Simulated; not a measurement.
**NbWCN: one candidate of a structure search**

Where does this trial cell of NbWCN go when cell and atoms are let free?

Computed with an electronic-structure code (DFT PBE, scalar-relativistic, plane waves, PAW, unless a step's input says otherwise).

1 further run of the same task is left out (set aside as unsound or not needed).

## Step 1: Starting point

The structure is trigonal, space group P3m1 (No. 156). Conventional cell: a = 3.193 Å, b = 3.193 Å, c = 5.191 Å, α = 90.00°, β = 90.00°, γ = 120.00°. Nb (site symmetry 3m) is surrounded by 3 C at 1.96 Å and 1 N at 2.07 Å. W (site symmetry 3m) is surrounded by 1 C at 1.87 Å and 3 N at 1.93 Å. C (site symmetry 3m) is surrounded by 1 W at 1.87 Å and 3 Nb at 1.96 Å. Around N (site symmetry 3m) lie 3 W at 1.93 Å and 1 Nb at 2.07 Å.

As a file:

```cif
data_structure
_symmetry_space_group_name_H-M 'P 1'
_symmetry_Int_Tables_number 1
_cell_length_a 3.1927
_cell_length_b 3.1927
_cell_length_c 5.1910
_cell_angle_alpha 90.000
_cell_angle_beta 90.000
_cell_angle_gamma 120.000
_cell_volume 45.82
loop_
_atom_site_label
_atom_site_type_symbol
_atom_site_fract_x
_atom_site_fract_y
_atom_site_fract_z
_atom_site_occupancy
Nb1 Nb 0.33333 0.66667 0.50716 1
W1 W 0.66667 0.33333 0.99731 1
C1 C 0.66667 0.33333 0.63692 1
N1 N 0.33333 0.66667 0.10860 1
```

A structure generator made this guess: species swapped into a database cell of AlSiCN (P3m1, No. 156), with Nb on the Al sites, W on the Si sites, N on the C sites and C on the N sites. Its size is a rough estimate.

## Step 2: A first look at the guess

File input.yaml:

```yaml
crystal:
  lattice:
    - [3.19268135, 0.0, 0.0]
    - [-1.59634068, 2.76494316, 0.0]
    - [0.0, 0.0, 5.19102085]
  atoms:
    - { symbol: Nb, position: [0.33333333, 0.66666667, 0.50716102] }
    - { symbol: W, position: [0.66666667, 0.33333333, 0.99730998] }
    - { symbol: C, position: [0.66666667, 0.33333333, 0.63692403] }
    - { symbol: "N", position: [0.33333333, 0.66666667, 0.108605] }
basis:
  ecutwfc: 420
kpoints:
  mp_grid: { grid: [6, 6, 4] }
hamiltonian:
  xc: pbe
scf:
  occupations: { method: gaussian, width: 0.1 }
  lower_state_search: "off"
output:
  forces: true
  stress: true
  eigenvalues: true
```

Run with:

```console
$ dft run input.yaml --threads 1 --pin off --max-ram 2560MiB --backend cpu --events-out ev --progress --plain --runs-dir out
```

What it wrote (excerpt; [...] marks lines left out):

```text
[...]
SCF converged after 6 iterations
Free energy (F): -15570.566120 eV
[...]
E sigma→0 (E₀):  -15570.562320 eV
Entropy (-TS):   -0.007600 eV (-1.900 meV/atom)
Fermi energy:    18.742847 eV
[...]
--- Forces (eV/Å), atoms counted from 1 ---
  atom   1  Nb    -0.00000000    -0.00000000    -2.06905220
  atom   2  W      0.00000000     0.00000000     0.56638996
  atom   3  C      0.00000000     0.00000000    -0.47477144
  atom   4  N     -0.00000000    -0.00000000     1.97755780
[...]
--- Stress (GPa, compression-positive) ---
       52.396679       0.000000      -0.000000
        0.000000      52.396679      -0.000000
       -0.000000      -0.000000      44.191310
  P = ⅓ Tr σ = 49.6616 GPa (496.616 kbar)
--- Band table (eV; the first three rows and the last of 24) ---
  k-point 0: bands = ["-55.8684", "-36.3889", "-20.4239", "-20.1740", "-20.1740", "-12.7960", "-12.3371", "-12.3371", "1.0535", "6.4306", "11.1105", "11.1105", "11.6978", "13.1356", "13.6215", "13.6215", "17.8253", "17.8253", "19.8554", "20.4602", "20.4602", "20.7607"]
[...]
```

Wall time 2.1 s (1 thread of AMD EPYC 7R43 (Zen 3), shared host); peak memory 0.39 GiB.

The probe gives pressure 49.7 GPa, largest force 2.07 eV/Å, gap on this mesh none (metal). A guess like this is first relaxed loosely on the coarse mesh.

## Step 3: Rough relaxation on the coarse mesh

Edit input.yaml of step 2 so:

```diff
@@ -23 +23,6 @@
   eigenvalues: true
+relax:
+  adjacent_minimum: "off"
+  f_tol: 0.04
+  max_steps: 70
+  cell: { stress_tol: 0.4 }
```

Run with:

```console
$ dft run input.yaml --threads 1 --pin off --max-ram 2560MiB --backend cpu --events-out ev --progress --plain --runs-dir out
```

What it wrote:

```text
Warning: RAYON_NUM_THREADS=1 ignored (pool sized by the plan → 1); use --threads N
Engine: dft, x86_64-unknown-linux-gnu
Pseudopotentials: kind: paw
Pseudopotential: Nb, paw, valence charge 13, recommended cutoff 420 eV (normal), Nb.paw
Pseudopotential: W, paw, valence charge 14, recommended cutoff 420 eV (normal), W.paw
Pseudopotential: C, paw, valence charge 4, recommended cutoff 420 eV (normal), C.paw
Pseudopotential: N, paw, valence charge 5, recommended cutoff 420 eV (normal), N.paw
Functional definition: PBE
  parameter kappa = 0.804
  parameter beta = 0.06672455060314922
  exchange = pbe_x(kappa = kappa, mu = beta*pi^2/3)
  correlation = pbe_c(beta = beta)
Crystal: 4 atoms, lattice volume = 45.824 Å³
Basis set: ecut = 420 eV, 917 PW (Γ), exchange–correlation on 48×48×72 points (8 copies of the dense FFT grid, shifted against one another)
Bands: 22, of which v1, the nominal top of the filled ones, is band 18 counted from 1 (17 counted from 0)
Symmetry: 6 space group operations
Space group: P3m1 (ITA 156), of the structure as read, at distance tolerance 3.6e-5 Å
k-points: 24 of 144 (time reversal used)
Non-local potential: Nb, projectors of the file, l = 0: 3, l = 1: 2, l = 2: 2, l = 3: 1
Non-local potential: W, projectors of the file, l = 0: 3, l = 1: 2, l = 2: 2, l = 3: 1
Non-local potential: C, projectors of the file, l = 0: 2, l = 1: 2, l = 2: 1
Non-local potential: N, projectors of the file, l = 0: 2, l = 1: 2, l = 2: 1
PAW form: soft (Blöchl's): semilocal exchange-correlation on the pseudo side does not see the compensation charge
PAW one-centre angular grid: Nb, 590 points (default); XC on 64 Gauss nodes
PAW one-centre angular grid: W, 590 points (default); XC on 64 Gauss nodes
PAW one-centre angular grid: C, 110 points (default); XC on 64 Gauss nodes
PAW one-centre angular grid: N, 110 points (default); XC on 64 Gauss nodes
Initial density: superposition of atomic densities (neutral atoms: chi_scale 0, normalization atom), corrected by the library's trained network
Initial wavefunctions: pseudopotential atomic-orbital guess
Functional: x = pbe(κ = 0.804, μ = 0.2195149727645171), c = pbe(β = 0.06672455060314922)
SCF iter   1: F=—  HF=-15570.588568 eV  |F-HF|=—  |Δ(HF+E_count)|=         —  Δρ=1.48e-2  dr2=9.21e-2  ethr=1.77e-3  ⟨swp⟩=5.1  Hψ=2419  notcnv=0
preconditioner: auto → Resta (q_TF=auto, 2.621 Å⁻¹)  ε∞=9.6  [insulator: Δε(μ)=0.105 eV  Ē_g=8.365 eV  σ=0.100 eV  W_gap=0.51  n_scr=22 (ndim 8)  ℏωp=24.5 eV  f_vac=0.000  D(μ)=1.56/eV (n_scr^D=10)  ε∞_Penn≈9.6]
SCF iter   2: F=—  HF=-15570.570893 eV  |F-HF|=—  |Δ(HF+E_count)|=   1.77e-2  Δρ=6.95e-3  dr2=2.04e-2  ethr=2.56e-4  ⟨swp⟩=1.0  Hψ=720  notcnv=0
preconditioner: auto → Kerker (q_TF=auto, 2.621 Å⁻¹)  [metal: Δε(μ)=0.095 eV  Ē_g=8.398 eV  σ=0.100 eV  W_gap=0.46  n_scr=22 (ndim 8)  ℏωp=24.5 eV  f_vac=0.000  D(μ)=1.49/eV (n_scr^D=10)]
SCF iter   3: F=—  HF=-15570.566405 eV  |F-HF|=—  |Δ(HF+E_count)|=   4.49e-3  Δρ=1.64e-3  dr2=1.64e-3  ethr=5.66e-5  ⟨swp⟩=2.4  Hψ=714  notcnv=0
SCF iter   4: F=—  HF=-15570.566170 eV  |F-HF|=—  |Δ(HF+E_count)|=   2.35e-4  Δρ=3.74e-4  dr2=9.88e-5  ethr=4.56e-6  ⟨swp⟩=2.5  Hψ=797  notcnv=0
SCF iter   5: F=—  HF=-15570.566119 eV  |F-HF|=—  |Δ(HF+E_count)|=   5.06e-5  Δρ=6.13e-5  dr2=1.59e-6  ethr=2.74e-7  ⟨swp⟩=2.4  Hψ=772  notcnv=0
SCF iter   6: F=-15570.566120 eV  HF=-15570.566120 eV  |F-HF|=2.02e-9  |Δ(HF+E_count)|=   1.36e-7  Δρ=1.10e-5  dr2=4.45e-8  ethr=2.78e-10  ⟨swp⟩=4.4  Hψ=2478  notcnv=0
SCF 1 converged in 6 iterations: F = -15570.566120 eV  dr2 = 4.45e-8
relax step   1: F+E_penalty+E_count = -15570.56611956 eV  Δ(F+E_penalty+E_count) = +0.000e0 eV  max|allowed force component| = 2.069e0 eV/Å  Δτ_max = 0.0000 Å  P = +49.662 GPa  Ω = 45.824 Å³  (6 SCF iters, dr2 threshold 1.00e-7 eV, accepted)
Crystal: 4 atoms, lattice volume = 52.635 Å³
Basis set: ecut = 420 eV, 1039 PW (Γ), exchange–correlation on 48×48×72 points (8 copies of the dense FFT grid, shifted against one another)
Initial density: handed on by an earlier stage of this run
Initial wavefunctions: those handed on with the density
SCF iter   1: F=—  HF=-15571.937246 eV  |F-HF|=—  |Δ(HF+E_count)|=         —  Δρ=4.00e-2  dr2=1.92e0  ethr=3.10e-3  ⟨swp⟩=6.8  Hψ=2513  notcnv=0
preconditioner: auto → Kerker (q_TF=auto, 2.561 Å⁻¹)  [metal: Δε(μ)=0.014 eV  Ē_g=7.470 eV  σ=0.100 eV  W_gap=0.08  n_scr=22 (ndim 8)  ℏωp=22.9 eV  f_vac=0.000  D(μ)=3.77/eV (n_scr^D=36)]
SCF iter   2: F=—  HF=-15571.708028 eV  |F-HF|=—  |Δ(HF+E_count)|=   2.29e-1  Δρ=1.78e-2  dr2=5.23e-1  ethr=3.10e-3  ⟨swp⟩=1.8  Hψ=744  notcnv=0
SCF iter   3: F=—  HF=-15571.632057 eV  |F-HF|=—  |Δ(HF+E_count)|=   7.60e-2  Δρ=3.32e-3  dr2=1.88e-2  ethr=1.45e-3  ⟨swp⟩=2.0  Hψ=771  notcnv=0
SCF iter   4: F=—  HF=-15571.629142 eV  |F-HF|=—  |Δ(HF+E_count)|=   2.91e-3  Δρ=1.05e-3  dr2=8.14e-4  ethr=5.23e-5  ⟨swp⟩=1.0  Hψ=713  notcnv=0
SCF iter   5: F=—  HF=-15571.629068 eV  |F-HF|=—  |Δ(HF+E_count)|=   7.37e-5  Δρ=2.84e-4  dr2=5.58e-5  ethr=2.26e-6  ⟨swp⟩=2.0  Hψ=732  notcnv=0
SCF iter   6: F=—  HF=-15571.629018 eV  |F-HF|=—  |Δ(HF+E_count)|=   5.05e-5  Δρ=8.86e-5  dr2=6.70e-6  ethr=1.55e-7  ⟨swp⟩=2.5  Hψ=762  notcnv=0
SCF iter   7: F=—  HF=-15571.629019 eV  |F-HF|=—  |Δ(HF+E_count)|=   1.00e-6  Δρ=2.28e-5  dr2=4.75e-7  ethr=1.86e-8  ⟨swp⟩=2.0  Hψ=711  notcnv=0
SCF iter   8: F=-15571.629019 eV  HF=-15571.629019 eV  |F-HF|=1.67e-8  |Δ(HF+E_count)|=   6.29e-8  Δρ=6.02e-6  dr2=3.67e-8  ethr=1.11e-9  ⟨swp⟩=5.0  Hψ=2107  notcnv=0
SCF 2 converged in 8 iterations: F = -15571.629019 eV  dr2 = 3.67e-8
relax step   2: F+E_penalty+E_count = -15571.62901864 eV  Δ(F+E_penalty+E_count) = -1.063e0 eV  max|allowed force component| = 9.258e-1 eV/Å  Δτ_max = 0.0288 Å  P = +2.358 GPa  Ω = 52.635 Å³  energy of the carried Pulay correction = -1.362e-2 eV  (8 SCF iters, dr2 threshold 4.00e-7 eV, accepted)
Crystal: 4 atoms, lattice volume = 53.191 Å³
Basis set: ecut = 420 eV, 1051 PW (Γ), exchange–correlation on 48×48×72 points (8 copies of the dense FFT grid, shifted against one another)
iter 1 solved again at ethr=1.12e-4 eV; its pass at ethr=3.10e-3 eV (dr2=4.04e-2 eV) is discarded
SCF iter   1: F=—  HF=-15571.724424 eV  |F-HF|=—  |Δ(HF+E_count)|=         —  Δρ=8.23e-3  dr2=4.06e-2  ethr=1.12e-4  ⟨swp⟩=1.0  Hψ=3173  notcnv=0
preconditioner: auto → Kerker (q_TF=auto, 2.556 Å⁻¹)  [metal: Δε(μ)=0.021 eV  Ē_g=7.504 eV  σ=0.100 eV  W_gap=0.12  n_scr=22 (ndim 8)  ℏωp=22.8 eV  f_vac=0.000  D(μ)=3.13/eV (n_scr^D=34)]
SCF iter   2: F=—  HF=-15571.718826 eV  |F-HF|=—  |Δ(HF+E_count)|=   5.60e-3  Δρ=4.13e-3  dr2=1.03e-2  ethr=1.12e-4  ⟨swp⟩=1.0  Hψ=528  notcnv=0
SCF iter   3: F=—  HF=-15571.717103 eV  |F-HF|=—  |Δ(HF+E_count)|=   1.72e-3  Δρ=6.47e-4  dr2=2.31e-4  ethr=2.87e-5  ⟨swp⟩=2.3  Hψ=744  notcnv=0
SCF iter   4: F=—  HF=-15571.717102 eV  |F-HF|=—  |Δ(HF+E_count)|=   8.57e-7  Δρ=1.83e-4  dr2=1.78e-5  ethr=6.41e-7  ⟨swp⟩=2.0  Hψ=731  notcnv=0
SCF iter   5: F=—  HF=-15571.717103 eV  |F-HF|=—  |Δ(HF+E_count)|=   9.34e-7  Δρ=4.50e-5  dr2=1.76e-6  ethr=4.95e-8  ⟨swp⟩=2.0  Hψ=818  notcnv=0
SCF iter   6: F=-15571.717103 eV  HF=-15571.717103 eV  |F-HF|=2.54e-8  |Δ(HF+E_count)|=   2.12e-8  Δρ=1.02e-5  dr2=9.09e-8  ethr=1.11e-9  ⟨swp⟩=5.7  Hψ=2176  notcnv=0
SCF 3 converged in 6 iterations: F = -15571.717103 eV  dr2 = 9.09e-8
relax step   3: F+E_penalty+E_count = -15571.71710307 eV  Δ(F+E_penalty+E_count) = -8.808e-2 eV  max|allowed force component| = 1.175e0 eV/Å  Δτ_max = 0.0343 Å  P = -0.776 GPa  Ω = 53.191 Å³  energy of the carried Pulay correction = -1.465e-2 eV  (6 SCF iters, dr2 threshold 4.00e-7 eV, accepted)
[... from here on, the SCF cycles and remarks between the steps are left out ...]
relax step   4: F+E_penalty+E_count = -15571.93672467 eV  Δ(F+E_penalty+E_count) = -2.196e-1 eV  max|allowed force component| = 9.672e-1 eV/Å  Δτ_max = 0.0545 Å  P = -3.795 GPa  Ω = 53.339 Å³  energy of the carried Pulay correction = -1.492e-2 eV  (6 SCF iters, dr2 threshold 4.00e-7 eV, accepted)
relax step   5: F+E_penalty+E_count = -15572.02916185 eV  Δ(F+E_penalty+E_count) = -9.244e-2 eV  max|allowed force component| = 8.331e-1 eV/Å  Δτ_max = 0.0958 Å  P = -2.929 GPa  Ω = 52.217 Å³  energy of the carried Pulay correction = -1.284e-2 eV  (6 SCF iters, dr2 threshold 4.00e-7 eV, accepted)
relax step   6: F+E_penalty+E_count = -15572.05706980 eV  Δ(F+E_penalty+E_count) = -2.791e-2 eV  max|allowed force component| = 1.893e-1 eV/Å  Δτ_max = 0.0190 Å  P = -0.506 GPa  Ω = 51.835 Å³  energy of the carried Pulay correction = -1.212e-2 eV  (7 SCF iters, dr2 threshold 4.00e-7 eV, accepted)
relax step   7: F+E_penalty+E_count = -15572.05829207 eV  Δ(F+E_penalty+E_count) = -1.222e-3 eV  max|allowed force component| = 5.390e-2 eV/Å  Δτ_max = 0.0058 Å  P = +0.091 GPa  Ω = 51.746 Å³  energy of the carried Pulay correction = -1.195e-2 eV  (6 SCF iters, dr2 threshold 4.00e-7 eV, accepted)
relax step   8: F+E_penalty+E_count = -15572.05834411 eV  Δ(F+E_penalty+E_count) = -5.204e-5 eV  max|allowed force component| = 6.760e-2 eV/Å  Δτ_max = 0.0051 Å  P = -0.032 GPa  Ω = 51.739 Å³  energy of the carried Pulay correction = -1.194e-2 eV  (6 SCF iters, dr2 threshold 1.82e-7 eV, accepted)
relax step   9: F+E_penalty+E_count = -15572.05849856 eV  Δ(F+E_penalty+E_count) = -1.544e-4 eV  max|allowed force component| = 1.234e-2 eV/Å  Δτ_max = 0.0027 Å  P = -0.004 GPa  Ω = 51.732 Å³  energy of the carried Pulay correction = -1.192e-2 eV  (5 SCF iters, dr2 threshold 2.86e-7 eV, accepted)
relax step  10: F+E_penalty+E_count = -15572.11024331 eV  Δ(F+E_penalty+E_count) = -5.174e-2 eV  max|allowed force component| = 5.434e-3 eV/Å  Δτ_max = 0.0000 Å  P = +1.119 GPa  Ω = 51.732 Å³  stress off target by 2.53e0 GPa  SCF on the basis re-selected at this cell (its energy is not comparable with the rows above)  (7 SCF iters)
relax step  11: F+E_penalty+E_count = -15572.11201007 eV  Δ(F+E_penalty+E_count) = -1.767e-3 eV  max|allowed force component| = 4.641e-2 eV/Å  Δτ_max = 0.0031 Å  P = -0.466 GPa  Ω = 51.962 Å³  energy of the carried Pulay correction = -4.794e-4 eV  (6 SCF iters, dr2 threshold 4.00e-7 eV, accepted)
relax step  12: F+E_penalty+E_count = -15572.11244704 eV  Δ(F+E_penalty+E_count) = -4.370e-4 eV  max|allowed force component| = 1.060e-2 eV/Å  Δτ_max = 0.0014 Å  P = +0.155 GPa  Ω = 51.822 Å³  energy of the carried Pulay correction = -2.004e-4 eV  (6 SCF iters, dr2 threshold 4.00e-7 eV, accepted)
iter 1 solved again at ethr=2.11e-8 eV; its pass at ethr=3.10e-3 eV (dr2=7.61e-6 eV) is discarded
SCF iter   1: F=—  HF=-15572.112786 eV  |F-HF|=—  |Δ(HF+E_count)|=         —  Δρ=6.60e-5  dr2=1.25e-7  ethr=2.11e-8  ⟨swp⟩=3.1  Hψ=3798  notcnv=0
preconditioner: auto → Kerker (q_TF=auto, 2.568 Å⁻¹)  [metal: Δε(μ)=0.091 eV  Ē_g=7.472 eV  σ=0.100 eV  W_gap=0.48  n_scr=22 (ndim 8)  ℏωp=23.1 eV  f_vac=0.000  D(μ)=1.98/eV (n_scr^D=22)]
SCF iter   2: F=—  HF=-15572.112769 eV  |F-HF|=—  |Δ(HF+E_count)|=   1.74e-5  Δρ=3.43e-5  dr2=3.96e-8  ethr=3.47e-10  ⟨swp⟩=2.0  Hψ=919  notcnv=0
iter 3 did not close the SCF: its close was put off for the readings that it lacked (scf_convergence_deferred on its scf_iter line)
SCF iter   3: F=-15572.112771 eV  HF=-15572.112771 eV  |F-HF|=9.44e-10  |Δ(HF+E_count)|=   1.78e-6  Δρ=2.13e-6  dr2=1.57e-9  ethr=1.10e-10  ⟨swp⟩=2.0  Hψ=740  notcnv=0
iter 4 did not close the SCF: its close was put off for the readings that it lacked (scf_convergence_deferred on its scf_iter line)
SCF iter   4: F=-15572.112771 eV  HF=-15572.112771 eV  |F-HF|=6.18e-11  |Δ(HF+E_count)|=   1.16e-9  Δρ=7.94e-7  dr2=5.57e-10  ethr=4.35e-12  ⟨swp⟩=2.0  Hψ=653  notcnv=0
iter 5 did not close the SCF: its close was put off for the readings that it lacked (scf_convergence_deferred on its scf_iter line)
SCF iter   5: F=-15572.112771 eV  HF=-15572.112771 eV  |F-HF|=3.27e-11  |Δ(HF+E_count)|=  3.09e-10  Δρ=2.99e-7  dr2=5.59e-11  ethr=1.55e-12  ⟨swp⟩=2.0  Hψ=719  notcnv=0
SCF iter   6: F=-15572.112771 eV  HF=-15572.112771 eV  |F-HF|=9.09e-12  |Δ(HF+E_count)|=  5.46e-12  Δρ=1.33e-7  dr2=5.23e-12  ethr=1.00e-12  ⟨swp⟩=2.0  Hψ=1356  notcnv=0
SCF 13 converged in 6 iterations: F = -15572.112771 eV  dr2 = 5.23e-12
relax step  13: F+E_penalty+E_count = -15572.11277088 eV  Δ(F+E_penalty+E_count) = -3.238e-4 eV  max|allowed force component| = 1.035e-2 eV/Å  Δτ_max = 0.0000 Å  P = +0.156 GPa  Ω = 51.822 Å³  stress off target by 1.83e-1 GPa  SCF on the basis re-selected at this cell (its energy is not comparable with the rows above)  (6 SCF iters)
basis re-selected at this cell: Δ(F+E_penalty+E_count) = -3.238e-4 eV, ΔP = +0.001 GPa vs the last step (what re-selecting the basis moved, of the pressure what is left beyond the Pulay correction that the steps carried, after the strain that the cell walked since its last selection, with what the two solves' SCF thresholds leave and, on support functions, any second-order correction that the steps lacked; it is no measure of the basis error at this ecutwfc). This SCF's stress stands 1.83e-1 GPa from its target on what of the cell is left free (relax.cell.stress_tol is 4.00e-1 GPa) and its largest allowed force component is 1.04e-2 eV/Å (relax.f_tol is 4.00e-2 eV/Å): within both
SCF converged after 6 iterations
Free energy (F): -15572.112771 eV
Harris-Foulkes:  -15572.112771 eV  (|F-HF|=9.09e-12)
Internal energy: -15572.102857 eV  (E = F + TS)
E sigma→0 (E₀):  -15572.107814 eV
Entropy (-TS):   -0.009914 eV (-2.479 meV/atom)
Fermi energy:    15.875643 eV
--- Per-component energies (eV) ---
  E_band       = -223.998159
  E_kinetic    = 1063.641305
  E_local      = -1883.033075  (includes V_loc(G=0)·N_el)
  E_nonlocal   = 192.032955
  E_hartree    = 623.649390
  E_xc         = -549.902438
  E_vxc        = -586.696561  (∫ρ·V_xc dr)
  E_paw        = -11861.430341  (= ΣΔE_a)
  E_vpaw       = -257.241614  (= ΣTr[D̂ρ^β])
  E_aug_tail   = 0.000052  (compensation charges beyond the density's cutoff)
  E_ewald      = -3157.060705
  E_smearing   = -0.009914  (= −TS)
  E_closure    = 0.000000  (closes the sum)
  Σ components = -15572.112771   (vs F -15572.112771, Δ=0.00e0)
--- Forces (eV/Å), atoms counted from 1 ---
  atom   1  Nb    -0.00000000    -0.00000000     0.00788161
  atom   2  W      0.00000000    -0.00000000    -0.01035049
  atom   3  C      0.00000000     0.00000000     0.00295297
  atom   4  N      0.00000000     0.00000000    -0.00048232
  max |Σ_I F_I| component: 1.76e-6 eV/Å
--- Stress (GPa, compression-positive) ---
        0.183022       0.000000       0.000000
        0.000000       0.183022       0.000000
        0.000000       0.000000       0.101158
  P = ⅓ Tr σ = 0.1557 GPa (1.557 kbar)
--- Band table (eV; the first three rows and the last of 24) ---
  k-point 0: bands = ["-58.7965", "-39.2481", "-23.0969", "-22.9057", "-22.9057", "-15.6044", "-15.0482", "-15.0482", "-0.3461", "4.5822", "9.0265", "10.4129", "10.6479", "10.6479", "12.6537", "12.6537", "15.5338", "15.6149", "15.6149", "16.9208", "17.5218", "17.5218"]
  k-point 1: bands = ["-58.7965", "-39.2481", "-23.0961", "-22.9057", "-22.9057", "-15.6081", "-15.0483", "-15.0483", "-0.2805", "4.5003", "8.9384", "10.2322", "10.6719", "10.6719", "12.5693", "12.5693", "15.7923", "15.7923", "15.9639", "17.2880", "17.2880", "17.5049"]
  k-point 2: bands = ["-58.7965", "-39.2481", "-23.0952", "-22.9057", "-22.9057", "-15.6119", "-15.0483", "-15.0483", "-0.2122", "4.4132", "8.8630", "10.0682", "10.6975", "10.6975", "12.4856", "12.4856", "16.0502", "16.0502", "16.3294", "16.9705", "16.9705", "18.4951"]
  k-point 23: bands = ["-58.7746", "-39.1643", "-23.1869", "-23.1421", "-23.0281", "-15.5453", "-15.4854", "-15.4648", "0.6347", "5.5800", "9.4780", "10.1665", "10.2035", "10.9720", "12.6360", "12.9799", "14.5387", "15.2748", "16.6370", "16.9178", "18.5191", "18.8596"]
--- Relaxed structure (11 steps of the walk, 11 accepted, 2 SCFs on fresh bases) ---
  F+E_penalty+E_count = -15572.11277088 eV   max|allowed force component| = 1.035e-2 eV/Å   (the final SCF, on the basis selected at the relaxed cell)
  cell:  # Å, volume = 51.8216 Å³
    - [3.1504823463773457, 2.8485959177528666e-9, -2.3452925429215663e-18]
    - [-1.5752411756556293, 2.728397744712889, -6.407458385874218e-18]
    - [-3.81324069130837e-18, -1.4231208052922235e-17, 6.028732702891592]
  atoms:
    - { symbol: Nb, position: [0.3333333333333333, 0.6666666666666667, 0.48016030919931263] }
    - { symbol: W, position: [0.6666666666666665, 0.3333333333333335, 0.9735083047659256] }
    - { symbol: C, position: [0.6666666666666665, 0.3333333333333335, 0.6494351920782622] }
    - { symbol: N, position: [0.3333333333333333, 0.6666666666666667, 0.1468962239564995] }
```

It took 33 s on 1 thread of AMD EPYC 7R43 (Zen 3), shared host; peak memory 0.43 GiB.

Relaxation path:

| step | energy from step 1 (eV/cell) | largest force component (eV/Å) | pressure (GPa) | volume (Å³) |
| --- | --- | --- | --- | --- |
| 1 | 0.0000 | 2.0691 | 49.66 | 45.82 |
| 2 | -1.0629 | 0.9258 | 2.36 | 52.63 |
| 3 | -1.1510 | 1.1751 | -0.78 | 53.19 |
| 4 | -1.3706 | 0.9672 | -3.79 | 53.34 |
| 5 | -1.4630 | 0.8331 | -2.93 | 52.22 |
| 6 | -1.4910 | 0.1893 | -0.51 | 51.84 |
| 7 | -1.4922 | 0.0539 | 0.09 | 51.75 |
| 8 | -1.4922 | 0.0676 | -0.03 | 51.74 |
| 9 | -1.4924 | 0.0123 | 0.00 | 51.73 |
| 10 | -1.5441 | 0.0054 | 1.12 | 51.73 |
| 11 | -1.5459 | 0.0464 | -0.47 | 51.96 |
| 12 | -1.5463 | 0.0106 | 0.15 | 51.82 |
| 13 | -1.5467 | 0.0104 | 0.16 | 51.82 |

Step 1 is the start. Steps 10, 13 each repeat the geometry before them on a plane-wave basis chosen anew, so the energy can jump there without any move.

|  | before | after | change |
| --- | --- | --- | --- |
| a (Å) | 3.193 | 3.150 | -1.3 % |
| b (Å) | 3.193 | 3.150 | -1.3 % |
| c (Å) | 5.191 | 6.029 | +16.1 % |
| volume (Å³/atom) | 11.46 | 12.96 | +13.1 % |
| shortest distance (Å) | 1.871 | 1.954 | +4.4 % |
| space group (0.01 Å) | P3m1 | P3m1 | same |

The run keeps the 6 symmetry operations of the start, so it could not have lowered the symmetry.

(Part 1 of 2 ends here.)
